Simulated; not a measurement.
**SnO2: single points about a listed cell**

How do energy, forces, pressure and gap of SnO2 change under random distortions, swapped elements, distortions that keep the symmetry? Each case is one self-consistent run.

Computed with an electronic-structure code (DFT PBE, scalar-relativistic, plane waves, PAW, unless a step's input says otherwise).

1 further run of the same task is left out (it didn't finish).

**1. Starting point**

It takes space group R-3m (No. 166, trigonal). The conventional cell has a = 3.234 Å, b = 3.234 Å, c = 14.402 Å, α = 90.00°, β = 90.00°, γ = 120.00°. Sn (site symmetry -3m) is surrounded by 6 O at 2.13 Å. O (site symmetry 3m) has 3 Sn at 2.13 Å as nearest neighbours.

Structure file:

```
Sn O
1.0
     1.61709    0.93363    4.80059
    -1.61709    0.93363    4.80059
     0.00000   -1.86726    4.80059
Sn O
1 2
Direct
  0.50000 0.50000 0.50000
  0.23717 0.23717 0.23717
  0.76283 0.76283 0.76283
```

The structure comes from the Materials Project (structure only).

**2. One element swapped, cell strained: Sn → C, first probe**

Against the listed cell: C takes all sites of Sn, and lengths are scaled by 0.861 as a first guess of the size; strain xx, yy, zz, yz, xz, xy = -1.9, -1.9, -0.4, +0.0, +0.0, +0.0 %; atoms moved by 0.10 Å root mean square, at most 0.12 Å.

input.yaml reads:

```yaml
crystal:
  lattice:
    - [1.3652493388, 0.7882270733, 4.1149200835]
    - [-1.3652493388, 0.7882270733, 4.1149200835]
    - [0.0, -1.5764541466, 4.1149200835]
  atoms:
    - { symbol: C, position: [0.5, 0.5, 0.5] }
    - { symbol: O, position: [0.2456741228, 0.2456741228, 0.2456741228] }
    - { symbol: O, position: [0.7543258772, 0.7543258772, 0.7543258772] }
basis:
  ecutwfc: 420
kpoints:
  mp_grid: { grid: [9, 9, 9] }
hamiltonian:
  xc: pbe
scf:
  occupations: { method: gaussian, width: 0.1 }
output:
  forces: true
  stress: true
  eigenvalues: true
```

Started as:

```
$ dft run input.yaml --threads 1 --pin off --max-ram 1331MiB --backend cpu --events-out ev --progress --plain --runs-dir out
```

The program printed, shortened:

```text
[...]
SCF converged after 7 iterations
Free energy (F): -1377.411874 eV
[...]
E sigma→0 (E₀):  -1377.411874 eV
Entropy (-TS):   -0.000000 eV (-0.000 meV/atom)
Fermi energy:    4.790345 eV
[...]
--- Forces (eV/Å), atoms counted from 1 ---
  atom   1  C     -0.00000000    -0.00000000    -0.00000000
  atom   2  O     -0.00000000     0.00000000    -2.88516031
  atom   3  O      0.00000000    -0.00000000     2.88516031
[...]
--- Stress (GPa, compression-positive) ---
      -56.380758       0.000000       0.000000
        0.000000     -56.380758       0.000000
        0.000000       0.000000     -20.690826
  P = ⅓ Tr σ = -44.4841 GPa (-444.841 kbar)
--- Band table (eV; the first three rows and the last of 85) ---
  k-point 0: bands = ["-16.0779", "-12.6112", "-3.0023", "2.5438", "2.5438", "3.2241", "3.2241", "4.4995", "5.0693", "7.3397", "8.9188", "8.9188"]
[...]
```

Run time: 3 s. Hardware: 1 thread of an x86-64 CPU, shared host; peak memory 0.31 GiB.

**3. Substitution of an element, cell strained: Sn → C**

Changes to input.yaml since step 2:

```diff
@@ -12,3 +12,3 @@
 kpoints:
-  mp_grid: { grid: [9, 9, 9] }
+  mp_grid: { grid: [15, 15, 15] }
 hamiltonian:
@@ -16,3 +16,3 @@
 scf:
-  occupations: { method: gaussian, width: 0.1 }
+  occupations: { method: gaussian, width: 0.02 }
 output:
```

Started as:

```
$ dft run input.yaml --threads 1 --pin off --max-ram 1331MiB --backend cpu --events-out ev --progress --plain --runs-dir out
```

The program printed, shortened:

```text
Warning: RAYON_NUM_THREADS=1 ignored (pool sized by the plan → 1); use --threads N
[...]
Pseudopotentials: kind: paw
Pseudopotential: C, paw, valence charge 4, recommended cutoff 420 eV (normal), C.paw
Pseudopotential: O, paw, valence charge 6, recommended cutoff 420 eV (normal), O.paw
Functional definition: PBE
[...]
Crystal: 3 atoms, lattice volume = 26.569 Å³
Basis set: ecut = 420 eV, 529 PW (Γ), FFT grids on a1−a3, a2−a3, a3, exchange–correlation on 40×40×60 points (8 copies of the dense FFT grid, shifted against one another)
Bands: 12, of which v1, the nominal top of the filled ones, is band 8 counted from 1 (7 counted from 0)
Symmetry: 12 space group operations
Space group: R-3m (ITA 166), of the structure as read, at distance tolerance 3.0e-5 Å
k-points: 344 of 3375
[...]
SCF iter   1: F=—  HF=-1377.412165 eV  |F-HF|=—  |Δ(HF+E_count)|=         —  Δρ=5.13e-3  dr2=3.19e-3  ethr=1.77e-3  ⟨swp⟩=5.9  Hψ=21401  notcnv=0
[...]
SCF iter   7: F=-1377.412180 eV  HF=-1377.412180 eV  |F-HF|=9.94e-11  |Δ(HF+E_count)|=   7.48e-8  Δρ=2.52e-6  dr2=1.01e-9  ethr=4.15e-10  ⟨swp⟩=2.2  Hψ=13889  notcnv=0
[...]
SCF converged after 7 iterations
Free energy (F): -1377.412180 eV
[...]
E sigma→0 (E₀):  -1377.412180 eV
Fermi energy:    4.784393 eV
[...]
--- Forces (eV/Å), atoms counted from 1 ---
  atom   1  C     -0.00000000     0.00000000    -0.00000000
  atom   2  O     -0.00000000     0.00000000    -2.88489810
  atom   3  O      0.00000000    -0.00000000     2.88489810
[...]
--- Stress (GPa, compression-positive) ---
      -56.381150       0.000000       0.000000
        0.000000     -56.381150       0.000000
        0.000000       0.000000     -20.687122
  P = ⅓ Tr σ = -44.4831 GPa (-444.831 kbar)
--- Band table (eV; the first three rows and the last of 344) ---
  k-point 0: bands = ["-16.0780", "-12.6114", "-3.0024", "2.5437", "2.5437", "3.2239", "3.2239", "4.4994", "5.0693", "7.3398", "8.9189", "8.9189"]
[...]
```

Run time: 13 s. Hardware: 1 thread of an x86-64 CPU, shared host; peak memory 0.39 GiB.

**4. A change within the space group**

The change: strain xx, yy, zz, yz, xz, xy = +4.9, +4.9, -4.1, +0.0, +0.0, +0.0 %; atoms moved by 0.06 Å root mean square, at most 0.07 Å.

input.yaml reads:

```yaml
crystal:
  lattice:
    - [1.6969451313, 0.9797317284, 4.6055925132]
    - [-1.6969451313, 0.9797317284, 4.6055925132]
    - [0.0, -1.9594634567, 4.6055925132]
  atoms:
    - { symbol: Sn, position: [0.5, 0.5, 0.5] }
    - { symbol: O, position: [0.2320675263, 0.2320675263, 0.2320675263] }
    - { symbol: O, position: [0.7679324737, 0.7679324737, 0.7679324737] }
basis:
  ecutwfc: 420
kpoints:
  mp_grid: { grid: [12, 12, 12] }
hamiltonian:
  xc: pbe
scf:
  occupations: { method: gaussian, width: 0.02 }
output:
  forces: true
  stress: true
  eigenvalues: true
```

Started as:

```
$ dft run input.yaml --threads 1 --pin off --max-ram 1331MiB --backend cpu --events-out ev --progress --plain --runs-dir out
```

The program printed, shortened:

```text
Warning: RAYON_NUM_THREADS=1 ignored (pool sized by the plan → 1); use --threads N
[...]
Pseudopotentials: kind: paw
Pseudopotential: Sn, paw, valence charge 14, recommended cutoff 420 eV (normal), Sn.paw
Pseudopotential: O, paw, valence charge 6, recommended cutoff 420 eV (normal), O.paw
Functional definition: PBE
[...]
Crystal: 3 atoms, lattice volume = 45.942 Å³
Basis set: ecut = 420 eV, 897 PW (Γ), FFT grids on a1−a3, a2−a3, a3, exchange–correlation on 48×48×72 points (8 copies of the dense FFT grid, shifted against one another)
Bands: 17, of which v1, the nominal top of the filled ones, is band 13 counted from 1 (12 counted from 0)
Symmetry: 12 space group operations
Space group: R-3m (ITA 166), of the structure as read, at distance tolerance 3.6e-5 Å
k-points: 189 of 1728
[...]
SCF iter   1: F=—  HF=-7158.338277 eV  |F-HF|=—  |Δ(HF+E_count)|=         —  Δρ=1.51e-3  dr2=4.86e-4  ethr=1.77e-3  ⟨swp⟩=6.0  Hψ=17841  notcnv=0
[...]
SCF iter   6: F=-7158.338777 eV  HF=-7158.338777 eV  |F-HF|=1.26e-8  |Δ(HF+E_count)|=   2.14e-7  Δρ=7.36e-6  dr2=1.98e-8  ethr=3.85e-10  ⟨swp⟩=6.7  Hψ=16134  notcnv=0
[...]
SCF converged after 6 iterations
Free energy (F): -7158.338777 eV
[...]
E sigma→0 (E₀):  -7158.338777 eV
Fermi energy:    6.208118 eV
[...]
--- Forces (eV/Å), atoms counted from 1 ---
  atom   1  Sn    -0.00000000     0.00000000     0.00000000
  atom   2  O     -0.00000000     0.00000000     0.37416680
  atom   3  O      0.00000000    -0.00000000    -0.37416680
[...]
--- Stress (GPa, compression-positive) ---
      -11.593637       0.000000       0.000000
        0.000000     -11.593637       0.000000
        0.000000       0.000000       1.438336
  P = ⅓ Tr σ = -7.2496 GPa (-72.496 kbar)
--- Band table (eV; the first three rows and the last of 189) ---
  k-point 0: bands = ["-14.5522", "-14.3041", "-14.3041", "-14.1960", "-14.1960", "-12.0344", "-10.1558", "2.3581", "4.2235", "4.2235", "4.3990", "4.3990", "5.4748", "6.7468", "11.0490", "15.6214", "15.6214"]
[...]
```

Run time: 13 s. Hardware: 1 thread of an x86-64 CPU, shared host; peak memory 0.43 GiB.

**5. A random distortion, cell strained**

The change: strain xx, yy, zz, yz, xz, xy = +0.0, +3.8, +2.3, +0.3, +1.3, -1.7 %; atoms moved by 0.06 Å root mean square, at most 0.08 Å.

input.yaml reads:

```yaml
crystal:
  lattice:
    - [1.6627551177, 0.9535757927, 4.9321795509]
    - [-1.571592742, 1.0092037945, 4.8906526007]
    - [0.0937564506, -1.9246148762, 4.9039937243]
  atoms:
    - { symbol: Sn, position: [0.5022978705, 0.5022731347, 0.5033780135] }
    - { symbol: O, position: [0.2494463501, 0.2214640399, 0.2271970979] }
    - { symbol: O, position: [0.7482557794, 0.7762628253, 0.7694248886] }
basis:
  ecutwfc: 420
kpoints:
  mp_grid: { grid: [12, 12, 12] }
hamiltonian:
  xc: pbe
scf:
  occupations: { method: gaussian, width: 0.02 }
output:
  forces: true
  stress: true
  eigenvalues: true
```

Started as:

```
$ dft run input.yaml --threads 1 --pin off --max-ram 1331MiB --backend cpu --events-out ev --progress --plain --runs-dir out
```

The program printed, shortened:

```text
Warning: RAYON_NUM_THREADS=1 ignored (pool sized by the plan → 1); use --threads N
[...]
Pseudopotentials: kind: paw
Pseudopotential: Sn, paw, valence charge 14, recommended cutoff 420 eV (normal), Sn.paw
Pseudopotential: O, paw, valence charge 6, recommended cutoff 420 eV (normal), O.paw
Functional definition: PBE
[...]
Crystal: 3 atoms, lattice volume = 46.118 Å³
Basis set: ecut = 420 eV, 915 PW (Γ), FFT grids on a1−a2, a1−a3, a2, exchange–correlation on 48×48×72 points (8 copies of the dense FFT grid, shifted against one another)
Bands: 17, of which v1, the nominal top of the filled ones, is band 13 counted from 1 (12 counted from 0)
Symmetry: 1 space group operations
Space group: P1 (ITA 1), of the structure as read, at distance tolerance 3.6e-5 Å
k-points: 868 of 1728 (time reversal used)
[...]
SCF iter   1: F=—  HF=-7158.388429 eV  |F-HF|=—  |Δ(HF+E_count)|=         —  Δρ=2.10e-3  dr2=1.11e-3  ethr=1.77e-3  ⟨swp⟩=6.2  Hψ=82118  notcnv=0
[...]
SCF iter   7: F=-7158.388538 eV  HF=-7158.388538 eV  |F-HF|=4.76e-9  |Δ(HF+E_count)|=   4.29e-7  Δρ=7.35e-6  dr2=1.54e-8  ethr=3.85e-10  ⟨swp⟩=6.2  Hψ=73968  notcnv=0
[...]
SCF converged after 7 iterations
Free energy (F): -7158.388538 eV
[...]
E sigma→0 (E₀):  -7158.388538 eV
Fermi energy:    6.290049 eV
[...]
--- Forces (eV/Å), atoms counted from 1 ---
  atom   1  Sn     0.07597958    -0.01803284    -1.00830146
  atom   2  O     -0.78572467    -0.23957527     0.44776494
  atom   3  O      0.70974434     0.25760518     0.56056294
[...]
--- Stress (GPa, compression-positive) ---
       -3.094638       2.762624      -5.314043
        2.762624      -8.921375      -1.811556
       -5.314043      -1.811557      -1.020913
  P = ⅓ Tr σ = -4.3456 GPa (-43.456 kbar)
--- Band table (eV; the first three rows and the last of 868) ---
  k-point 0: bands = ["-14.6968", "-14.5194", "-14.4621", "-14.3573", "-14.3329", "-12.3746", "-10.5591", "1.6748", "3.6843", "4.1315", "4.5139", "4.6782", "5.2962", "7.0216", "10.9293", "15.8121", "16.2639"]
[...]
```

Wall time 1.9 min (1 thread of an x86-64 CPU, shared host); peak memory 0.93 GiB.

[end of part 1 of 2]
